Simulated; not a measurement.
# BaZn5: a trial structure relaxed, part 3 of 3

Aim: relax BaZn5 from this start, structure listed in a database for this formula (Cmcm, No. 63), and see where it ends.

DFT PBE, scalar-relativistic, plane waves, PAW. Earlier steps stand in the parts before.

## (4) Variant: lower_state_search standard

File input.yaml:

```yaml
crystal:
  lattice:
    - [5.4216850008, -4.2219818895, 0.0]
    - [5.4216850008, 4.2219818895, 0.0]
    - [0.0, 0.0, 5.3534916597]
  atoms:
    - { symbol: Ba, position: [0.3312242047, 0.6687757953, 0.25] }
    - { symbol: Ba, position: [0.6687757953, 0.3312242047, 0.75] }
    - { symbol: Zn, position: [0.204765623, 0.204765623, 0.5] }
    - { symbol: Zn, position: [0.795234377, 0.795234377, 0.0] }
    - { symbol: Zn, position: [0.0785599219, 0.9214400781, 0.75] }
    - { symbol: Zn, position: [0.9214400781, 0.0785599219, 0.25] }
    - { symbol: Zn, position: [0.4646898034, 0.9185784381, 0.75] }
    - { symbol: Zn, position: [0.5353101966, 0.0814215619, 0.25] }
    - { symbol: Zn, position: [0.0814215619, 0.5353101966, 0.75] }
    - { symbol: Zn, position: [0.9185784381, 0.4646898034, 0.25] }
    - { symbol: Zn, position: [0.204765623, 0.204765623, 0.0] }
    - { symbol: Zn, position: [0.795234377, 0.795234377, 0.5] }
basis:
  ecutwfc: 420
kpoints:
  mp_grid: { grid: [6, 6, 8] }
hamiltonian:
  xc: pbe
scf:
  occupations: { method: gaussian, width: 0.1 }
  lower_state_search: standard
output:
  forces: true
  eigenvalues: true
  stress: true
```

Command:

```
$ dft run input.yaml --threads 1 --pin off --max-ram 2560MiB --backend cpu --events-out ev --progress --plain --runs-dir out
```

Output, shortened:

```text
Warning: RAYON_NUM_THREADS=1 ignored (pool sized by the plan → 1); use --threads N
[...]
Pseudopotentials: kind: paw
Pseudopotential: Ba, paw, valence charge 10, recommended cutoff 420 eV (normal), Ba.paw
Pseudopotential: Zn, paw, valence charge 12, recommended cutoff 420 eV (normal), Zn.paw
Functional definition: PBE
[...]
Crystal: 12 atoms, lattice volume = 245.086 Å³
[...]
  atom   5  Zn     0.00000000     0.00008318     0.00000000
  atom   6  Zn     0.00000000    -0.00008318     0.00000000
  atom   7  Zn     0.00040707    -0.00018136     0.00000000
  atom   8  Zn    -0.00040707     0.00018136     0.00000000
[...]
--- Stress (GPa, compression-positive) ---
        0.004841       0.000000       0.000000
        0.000000      -0.009118       0.000000
        0.000000       0.000000       0.005185
  P = ⅓ Tr σ = 0.0003 GPa (0.003 kbar)
--- Band table (eV; the first three rows and the last of 65) ---
[...]
```

Run time: 2.1 min. Hardware: 1 thread of Arm Neoverse V1, shared host; peak memory 1.1 GiB.

```tsv
run	ending	energy change	pressure (GPa)	gap (eV)	force (eV/Å)	cycles	time
step 3	converged	0	0.0	0.00	0.00	-	14 min
variant	converged	0.0 meV/atom	0.0	0.00	0.00	9	2.1 min
```

The changed input (search for lower states) leaves the energy the same to the digits printed.

## (5) Results

This closing draws on all 3 parts. Changes of volume or cell count from the first structure of part 1.

Formation energies count from the elements, computed with the same settings in runs not shown here.

```
                          quantity                                                                       value
               cell (conventional)  a = 10.843 Å, b = 8.444 Å, c = 5.353 Å, α = 90.00°, β = 90.00°, γ = 90.00°
                       space group                                                               Cmcm (No. 63)
                            volume                                                               20.42 Å³/atom
                   gap on the mesh                                                                none (metal)
formation energy from the elements                                                              -0.229 eV/atom
```

**Reading.** The space group stayed Cmcm, and from the first guess the volume went from 19.79 to 20.42 Å³/atom. With -0.23 eV/atom it lies under the elements, which doesn't yet make it stable against other compounds of them.
